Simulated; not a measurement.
# Sn2Pt: a line through a two-coordinate scan

One line of a two-coordinate grid on Sn₂Pt (Fm-3m, No. 225; 3 atoms in the cell): c/a of the conventional cell is varied, at volume per atom = 20.62 Å³.

The COD entry's cell or inner coordinates are ideal or old and differ from later refinements, so a difference from it is no clean test against experiment.

Program: an electronic-structure code. Level of theory: DFT PBEsol, scalar-relativistic, plane waves, PAW. These are calculated values, not measurements.

15 further runs of the same task are left out: 15 set aside as unsound or not needed.

### Step 1. The system as given

The structure is cubic, space group Fm-3m (No. 225). The conventional cell has a = 6.455 Å, b = 6.455 Å, c = 6.455 Å, α = 90.00°, β = 90.00°, γ = 90.00°. Sn (site symmetry -43m) is surrounded by 4 Pt at 2.80 Å. Around Pt (site symmetry m-3m) lie 8 Sn at 2.80 Å.

As a file:

```cif
data_structure
_symmetry_space_group_name_H-M 'Fm-3m'
_symmetry_Int_Tables_number 225
_cell_length_a 6.4552
_cell_length_b 6.4552
_cell_length_c 6.4552
_cell_angle_alpha 90.000
_cell_angle_beta 90.000
_cell_angle_gamma 90.000
_cell_volume 268.98
loop_
_atom_site_label
_atom_site_type_symbol
_atom_site_symmetry_multiplicity
_atom_site_Wyckoff_symbol
_atom_site_fract_x
_atom_site_fract_y
_atom_site_fract_z
_atom_site_occupancy
Sn1 Sn 8 c 0.25000 0.75000 0.75000 1
Pt1 Pt 4 a 0.00000 0.00000 0.00000 1
```

It is the result of an earlier relaxation at this level (volume 22.42 Å³/atom; gap on the mesh: none (metal)).

### Step 2. What is varied

The energy is mapped over volume and the cell's shape.

The axes are (1) volume per atom: 7 values from 20.62 to 24.21 Å³; (2) c/a of the conventional cell: 7 values from 0.834 to 1.200.

Nothing else is relaxed (symmetry fixes all fractional coordinates). Energies count from the relaxed crystal. Points are written as (first, second).

### Step 3. Grid point (20.62 Å³, 0.834)

input.yaml

```yaml
crystal:
  lattice:
    - [0.0, 3.3354526403, 2.780433321]
    - [3.3354526403, 0.0, 2.780433321]
    - [3.3354526403, 3.3354526403, 0.0]
  atoms:
    - { symbol: Sn, position: [0.25, 0.25, 0.25] }
    - { symbol: Sn, position: [0.75, 0.75, 0.75] }
    - { symbol: Pt, position: [0.0, 0.0, 0.0] }
basis:
  ecutwfc: 420
kpoints:
  mp_grid: { grid: [12, 12, 12] }
hamiltonian:
  xc: pbesol
  pseudopotentials: { kind: paw }
scf:
  occupations: { method: gaussian, width: 0.15 }
output:
  forces: true
  stress: true
  eigenvalues: true
```

On the command line:

```bash
$ dft run input.yaml --threads 1 --pin off --max-ram 2048MiB --backend cpu --events-out ev --progress --plain --runs-dir out
```

What it wrote, shortened:

```text
Warning: RAYON_NUM_THREADS=1 ignored (pool sized by the plan → 1); use --threads N
[...]
Pseudopotentials: kind: paw
Pseudopotential: Sn, paw, valence charge 14, recommended cutoff 420 eV (normal), Sn.paw
Pseudopotential: Pt, paw, valence charge 18, recommended cutoff 420 eV (normal), Pt.paw
Functional definition: PBEsol
[...]
Crystal: 3 atoms, lattice volume = 61.866 Å³
Basis set: ecut = 420 eV, 1225 PW (Γ), exchange–correlation on 60×60×64 points (8 copies of the dense FFT grid, shifted against one another)
Bands: 28, of which v1, the nominal top of the filled ones, is band 23 counted from 1 (22 counted from 0)
Symmetry: 16 space group operations
Space group: I4/mmm (ITA 139), of the structure as read, at distance tolerance 4.0e-5 Å
k-points: 163 of 1728
[...]
SCF iter   1: F=—  HF=-24284.263754 eV  |F-HF|=—  |Δ(HF+E_count)|=         —  Δρ=4.32e-3  dr2=1.18e-2  ethr=1.77e-3  ⟨swp⟩=5.7  Hψ=19040  notcnv=0
[...]
SCF iter   7: F=-24284.258489 eV  HF=-24284.258489 eV  |F-HF|=5.30e-8  |Δ(HF+E_count)|=   1.21e-7  Δρ=1.02e-5  dr2=7.79e-8  ethr=2.17e-10  ⟨swp⟩=7.6  Hψ=20701  notcnv=0
[...]
SCF converged after 7 iterations
Free energy (F): -24284.258489 eV
[...]
E sigma→0 (E₀):  -24284.253440 eV
Entropy (-TS):   -0.010099 eV (-3.366 meV/atom)
Fermi energy:    15.812068 eV
[...]
--- Forces (eV/Å), atoms counted from 1 ---
  atom   1  Sn     0.00000000    -0.00000000     0.00000000
  atom   2  Sn     0.00000000    -0.00000000     0.00000000
  atom   3  Pt    -0.00000000     0.00000000    -0.00000000
[...]
--- Stress (GPa, compression-positive) ---
        5.370888       0.000000       0.000000
        0.000000       5.370888       0.000000
        0.000000       0.000000      22.883214
  P = ⅓ Tr σ = 11.2083 GPa (112.083 kbar)
--- Band table (eV; the first three rows and the last of 163) ---
[...]
```

It took 26 s on 1 thread of Arm Neoverse N1, shared host; peak memory 0.48 GiB.

Energy on the map's scale: 172 meV/atom.

### Step 4. Point (20.62 Å³, 0.941)

Changes to input.yaml since step 3:

```diff
@@ -2,5 +2,5 @@
   lattice:
-    - [0.0, 3.3354526403, 2.780433321]
-    - [3.3354526403, 0.0, 2.780433321]
-    - [3.3354526403, 3.3354526403, 0.0]
+    - [0.0, 3.2032838394, 3.0146104213]
+    - [3.2032838394, 0.0, 3.0146104213]
+    - [3.2032838394, 3.2032838394, 0.0]
   atoms:
```

On the command line:

```bash
$ dft run input.yaml --threads 1 --pin off --max-ram 2048MiB --backend cpu --events-out ev --progress --plain --runs-dir out
```

What it wrote, shortened:

```text
[...]
SCF converged after 7 iterations
Free energy (F): -24284.574974 eV
[...]
E sigma→0 (E₀):  -24284.569440 eV
Entropy (-TS):   -0.011068 eV (-3.689 meV/atom)
Fermi energy:    15.927914 eV
[...]
--- Forces (eV/Å), atoms counted from 1 ---
  atom   1  Sn     0.00000000    -0.00000000    -0.00000000
  atom   2  Sn    -0.00000000     0.00000000     0.00000000
  atom   3  Pt     0.00000000     0.00000000     0.00000000
[...]
--- Stress (GPa, compression-positive) ---
        9.570955      -0.000000       0.000000
       -0.000000       9.570955       0.000000
        0.000000       0.000000      13.774615
  P = ⅓ Tr σ = 10.9722 GPa (109.722 kbar)
--- Band table (eV; the first three rows and the last of 163) ---
[...]
```

Run time: 26 s. Hardware: 1 thread of Arm Neoverse N1, shared host; peak memory 0.48 GiB.

On the map this point reads 67 meV/atom.

### Step 5. The run at (20.62 Å³, 1.000)

Changes to input.yaml since step 4:

```diff
@@ -2,5 +2,5 @@
   lattice:
-    - [0.0, 3.2032838394, 3.0146104213]
-    - [3.2032838394, 0.0, 3.0146104213]
-    - [3.2032838394, 3.2032838394, 0.0]
+    - [0.0, 3.1391158748, 3.1391158748]
+    - [3.1391158748, 0.0, 3.1391158748]
+    - [3.1391158748, 3.1391158748, 0.0]
   atoms:
```

On the command line:

```bash
$ dft run input.yaml --threads 1 --pin off --max-ram 2048MiB --backend cpu --events-out ev --progress --plain --runs-dir out
```

What it wrote, shortened:

```text
Warning: RAYON_NUM_THREADS=1 ignored (pool sized by the plan → 1); use --threads N
[...]
[... 4 set-up lines as earlier in the session ...]
[...]
Crystal: 3 atoms, lattice volume = 61.866 Å³
Basis set: ecut = 420 eV, 1243 PW (Γ), exchange–correlation on 60×60×60 points (8 copies of the dense FFT grid, shifted against one another)
Bands: 28, of which v1, the nominal top of the filled ones, is band 23 counted from 1 (22 counted from 0)
Symmetry: 48 space group operations
Space group: Fm-3m (ITA 225), of the structure as read, at distance tolerance 4.0e-5 Å
k-points: 72 of 1728
[...]
SCF iter   1: F=—  HF=-24284.609468 eV  |F-HF|=—  |Δ(HF+E_count)|=         —  Δρ=3.42e-3  dr2=6.04e-3  ethr=1.77e-3  ⟨swp⟩=5.8  Hψ=8357  notcnv=0
[...]
SCF iter   6: F=-24284.606119 eV  HF=-24284.606119 eV  |F-HF|=1.53e-10  |Δ(HF+E_count)|=   1.50e-8  Δρ=7.01e-7  dr2=2.77e-10  ethr=1.56e-10  ⟨swp⟩=4.2  Hψ=8594  notcnv=0
[...]
SCF converged after 6 iterations
Free energy (F): -24284.606119 eV
[...]
E sigma→0 (E₀):  -24284.599789 eV
Entropy (-TS):   -0.012661 eV (-4.220 meV/atom)
Fermi energy:    15.930745 eV
[...]
--- Forces (eV/Å), atoms counted from 1 ---
  atom   1  Sn    -0.00000000     0.00000000     0.00000000
  atom   2  Sn    -0.00000000     0.00000000     0.00000000
  atom   3  Pt    -0.00000000     0.00000000     0.00000000
[...]
--- Stress (GPa, compression-positive) ---
       11.011324      -0.000000       0.000000
       -0.000000      11.011324      -0.000000
       -0.000000       0.000000      11.011324
  P = ⅓ Tr σ = 11.0113 GPa (110.113 kbar)
--- Band table (eV; the first three rows and the last of 72) ---
[...]
```

Run time: 12 s. Hardware: 1 thread of Arm Neoverse N1, shared host; peak memory 0.39 GiB.

Energy on the map's scale: 57 meV/atom.

### Step 6. Point (20.62 Å³, 1.062)

Changes to input.yaml since step 5:

```diff
@@ -2,5 +2,5 @@
   lattice:
-    - [0.0, 3.1391158748, 3.1391158748]
-    - [3.1391158748, 0.0, 3.1391158748]
-    - [3.1391158748, 3.1391158748, 0.0]
+    - [0.0, 3.0763166376, 3.2685864275]
+    - [3.0763166376, 0.0, 3.2685864275]
+    - [3.0763166376, 3.0763166376, 0.0]
   atoms:
```

On the command line:

```bash
$ dft run input.yaml --threads 1 --pin off --max-ram 2048MiB --backend cpu --events-out ev --progress --plain --runs-dir out
```

What it wrote, shortened:

```text
[...]
SCF converged after 7 iterations
Free energy (F): -24284.574268 eV
[...]
E sigma→0 (E₀):  -24284.568862 eV
Entropy (-TS):   -0.010812 eV (-3.604 meV/atom)
Fermi energy:    15.931721 eV
[...]
--- Forces (eV/Å), atoms counted from 1 ---
  atom   1  Sn     0.00000000     0.00000000     0.00000000
  atom   2  Sn    -0.00000000     0.00000000     0.00000000
  atom   3  Pt    -0.00000000    -0.00000000     0.00000000
[...]
--- Stress (GPa, compression-positive) ---
       12.385915       0.000000       0.000000
        0.000000      12.385915       0.000000
        0.000000       0.000000       8.138889
  P = ⅓ Tr σ = 10.9702 GPa (109.702 kbar)
--- Band table (eV; the first three rows and the last of 163) ---
[...]
```

Wall time 26 s (1 thread of Arm Neoverse N1, shared host); peak memory 0.48 GiB.

On the map this point reads 67 meV/atom.

### Step 7. Variant: starting moments, eigensolver.kind davidson, spin_polarized true

input.yaml

```yaml
crystal:
  lattice:
    - [0.0, 3.0763166376, 3.2685864275]
    - [3.0763166376, 0.0, 3.2685864275]
    - [3.0763166376, 3.0763166376, 0.0]
  atoms:
    - { symbol: Sn, position: [0.25, 0.25, 0.25], spin: 0.2 }
    - { symbol: Sn, position: [0.75, 0.75, 0.75], spin: 0.2 }
    - { symbol: Pt, position: [0.0, 0.0, 0.0], spin: 0.2 }
basis:
  ecutwfc: 420
kpoints:
  mp_grid: { grid: [12, 12, 12] }
hamiltonian:
  xc: pbesol
  pseudopotentials: { kind: paw }
scf:
  occupations: { method: gaussian, width: 0.15 }
  eigensolver: { kind: davidson }
output:
  forces: true
  eigenvalues: true
  stress: true
magnetization:
  spin_polarized: true
```

On the command line:

```bash
$ dft run input.yaml --threads 1 --pin off --max-ram 2048MiB --backend cpu --events-out ev --progress --plain --runs-dir out
```

What it wrote, shortened:

```text
Warning: RAYON_NUM_THREADS=1 ignored (pool sized by the plan → 1); use --threads N
[...]
[... 4 set-up lines as earlier in the session ...]
[...]
Crystal: 3 atoms, lattice volume = 61.866 Å³
Basis set: ecut = 420 eV, 1211 PW (Γ), exchange–correlation on 64×64×60 points (8 copies of the dense FFT grid, shifted against one another)
Bands: 28, of which v1, the nominal top of the filled ones, is band 23 counted from 1 (22 counted from 0)
[... 2 set-up lines as earlier in the session ...]
Magnetic group: BNS 139.531 (UNI 1191), of the structure as read, at distance tolerance 4.0e-5 Å
k-points: 163 of 1728
[...]
Starting moments: Σ|m| = 0.6 μB on 3 of 3 sites
[...]
WARN: the starting moments were not kept: the SCF closed with an absolute magnetisation of 2.7e-7 μB, where they sum to 0.6 μB in size (3 sites). That is at most 0.1 of that sum. Measured as dr2_m measures the in/out step, that magnetisation stands 5.8e-15 eV from none, at or under the [...]
SCF converged after 11 iterations
Magnetization: -0.0000 μB (23.0000 up, 23.0000 down)
Absolute magnetization: 0.0000 μB (∫|ρ↑−ρ↓|, with the PAW one-centre terms)
Spin contamination: 0.0000 ħ² per cell (⟨S²⟩ above its minimum at these occupations)
Per-site moments (μB) at R_I (Å): [(-1.3801788220598945e-8, 1.1223317962638786), (-1.3801788000230724e-8, 1.1223317962638784), (2.5718935476221517e-8, 1.1223317962638784)]
Free energy (F): -24284.574268 eV
[...]
E sigma→0 (E₀):  -24284.568862 eV
Entropy (-TS):   -0.010812 eV (-3.604 meV/atom)
Fermi energy:    15.931703 eV
[...]
--- Forces (eV/Å), atoms counted from 1 ---
  atom   1  Sn     0.00000000     0.00000000     0.00000000
  atom   2  Sn     0.00000000     0.00000000     0.00000000
  atom   3  Pt    -0.00000000     0.00000000    -0.00000000
[...]
--- Stress (GPa, compression-positive) ---
       12.385994       0.000000       0.000000
        0.000000      12.385994       0.000000
        0.000000       0.000000       8.139091
  P = ⅓ Tr σ = 10.9704 GPa (109.704 kbar)
--- Band table (eV; the first three rows and the last of 326) ---
[...]
```

Run time: 92 s. Hardware: 1 thread of Arm Neoverse N1, shared host; peak memory 0.57 GiB.

```csv
run,ending,energy change,pressure (GPa),gap (eV),force (eV/Å),cycles,time
step 6,converged,0,11.0,0.00,0.00,7,26 s
variant,converged,0.0 meV/atom,11.0,0.00,0.00,11,92 s
```

With the changed spin polarisation and solver the energy stays within 0.5 meV/atom: no moment survives, so both runs end on the same non-magnetic state.

### Step 8. The run at (20.62 Å³, 1.129)

Changes to input.yaml since step 6:

```diff
@@ -2,5 +2,5 @@
   lattice:
-    - [0.0, 3.0763166376, 3.2685864275]
-    - [3.0763166376, 0.0, 3.2685864275]
-    - [3.0763166376, 3.0763166376, 0.0]
+    - [0.0, 3.0146902744, 3.4035853198]
+    - [3.0146902744, 0.0, 3.4035853198]
+    - [3.0146902744, 3.0146902744, 0.0]
   atoms:
```

On the command line:

```bash
$ dft run input.yaml --threads 1 --pin off --max-ram 2048MiB --backend cpu --events-out ev --progress --plain --runs-dir out
```

What it wrote, shortened:

```text
[...]
SCF converged after 7 iterations
Free energy (F): -24284.467566 eV
[...]
E sigma→0 (E₀):  -24284.462038 eV
Entropy (-TS):   -0.011055 eV (-3.685 meV/atom)
Fermi energy:    15.923133 eV
[...]
--- Forces (eV/Å), atoms counted from 1 ---
  atom   1  Sn    -0.00000000    -0.00000000     0.00000000
  atom   2  Sn     0.00000000     0.00000000     0.00000000
  atom   3  Pt     0.00000000     0.00000000     0.00000000
[...]
--- Stress (GPa, compression-positive) ---
       14.222788       0.000000       0.000000
        0.000000      14.222788       0.000000
        0.000000       0.000000       4.688112
  P = ⅓ Tr σ = 11.0446 GPa (110.446 kbar)
--- Band table (eV; the first three rows and the last of 163) ---
[...]
```

It took 26 s on 1 thread of Arm Neoverse N1, shared host; peak memory 0.48 GiB.

On the map this point reads 103 meV/atom.

### Step 9. The run at (20.62 Å³, 1.200)

Changes to input.yaml since step 8:

```diff
@@ -2,5 +2,5 @@
   lattice:
-    - [0.0, 3.0146902744, 3.4035853198]
-    - [3.0146902744, 0.0, 3.4035853198]
-    - [3.0146902744, 3.0146902744, 0.0]
+    - [0.0, 2.9543494345, 3.5440375817]
+    - [2.9543494345, 0.0, 3.5440375817]
+    - [2.9543494345, 2.9543494345, 0.0]
   atoms:
```

On the command line:

```bash
$ dft run input.yaml --threads 1 --pin off --max-ram 2048MiB --backend cpu --events-out ev --progress --plain --runs-dir out
```

What it wrote, shortened:

```text
Warning: RAYON_NUM_THREADS=1 ignored (pool sized by the plan → 1); use --threads N
[...]
[... 4 set-up lines as earlier in the session ...]
[...]
Crystal: 3 atoms, lattice volume = 61.866 Å³
Basis set: ecut = 420 eV, 1215 PW (Γ), exchange–correlation on 64×64×60 points (8 copies of the dense FFT grid, shifted against one another)
Bands: 28, of which v1, the nominal top of the filled ones, is band 23 counted from 1 (22 counted from 0)
[... 2 set-up lines as earlier in the session ...]
k-points: 163 of 1728
[...]
SCF iter   1: F=—  HF=-24284.282609 eV  |F-HF|=—  |Δ(HF+E_count)|=         —  Δρ=4.44e-3  dr2=9.05e-3  ethr=1.77e-3  ⟨swp⟩=5.7  Hψ=18991  notcnv=0
[...]
SCF iter   7: F=-24284.278896 eV  HF=-24284.278896 eV  |F-HF|=2.04e-8  |Δ(HF+E_count)|=   3.68e-7  Δρ=9.41e-6  dr2=8.86e-8  ethr=2.17e-10  ⟨swp⟩=5.5  Hψ=20376  notcnv=0
the search or the solves at the SCF's close seem to have found levels that the self-consistency loop had missed (the run counts 1). By its estimate they hold under 1e-12 electrons; where the run keeps them, the occupations were computed again with them
[...]
SCF converged after 7 iterations
Free energy (F): -24284.278896 eV
[...]
E sigma→0 (E₀):  -24284.273219 eV
Entropy (-TS):   -0.011354 eV (-3.785 meV/atom)
Fermi energy:    15.871799 eV
[...]
--- Forces (eV/Å), atoms counted from 1 ---
  atom   1  Sn     0.00000000     0.00000000     0.00000000
  atom   2  Sn     0.00000000     0.00000000     0.00000000
  atom   3  Pt     0.00000000     0.00000000    -0.00000000
[...]
--- Stress (GPa, compression-positive) ---
       16.091658       0.000000       0.000000
        0.000000      16.091658       0.000000
        0.000000       0.000000       1.490967
  P = ⅓ Tr σ = 11.2248 GPa (112.248 kbar)
--- Band table (eV; the first three rows and the last of 163) ---
[...]
```

It took 32 s on 1 thread of Arm Neoverse N1, shared host; peak memory 0.49 GiB.

On the map this point reads 166 meV/atom.

### Step 10. What came out

| c/a of the conventional cell | step | energy (meV/atom) | slope (meV/atom per unit) | pressure (GPa) |
| --- | --- | --- | --- | --- |
| 0.834 | 3 | 172 | −1803 | 11.21 |
| 0.886 | – | 103 | −950 | 11.01 |
| 0.941 | 4 | 67 | −383 | 10.97 |
| 1.000 | 5 | 57 | 0 | 11.01 |
| 1.062 | 6 | 67 | 343 | 10.97 |
| 1.129 | 8 | 103 | 725 | 11.04 |
| 1.200 | 9 | 166 | 1044 | 11.22 |

Energies count from the relaxed crystal. Rows without a step come from runs not printed here or follow by symmetry. Slopes come from the forces (and the stress, where the cell changes), not from differences of energies.

```csv
run,outcome
"step 7, run with starting moments, eigensolver.kind davidson, spin_polarized true (against step 6)",0.0 meV/atom
```

In words: The lowest point of the line is at 1.000, 57 meV/atom from the zero. A fit to energies and slopes at the lowest point and its two neighbours puts the minimum at 1.0000, with a curvature of about 5400 meV/atom per (unit)². The highest point computed, at 0.834, lies 116 meV/atom above the lowest. This is one cut through a surface in two coordinates; the map's lowest point lies off it. The runs treat Pt without spin-orbit coupling.
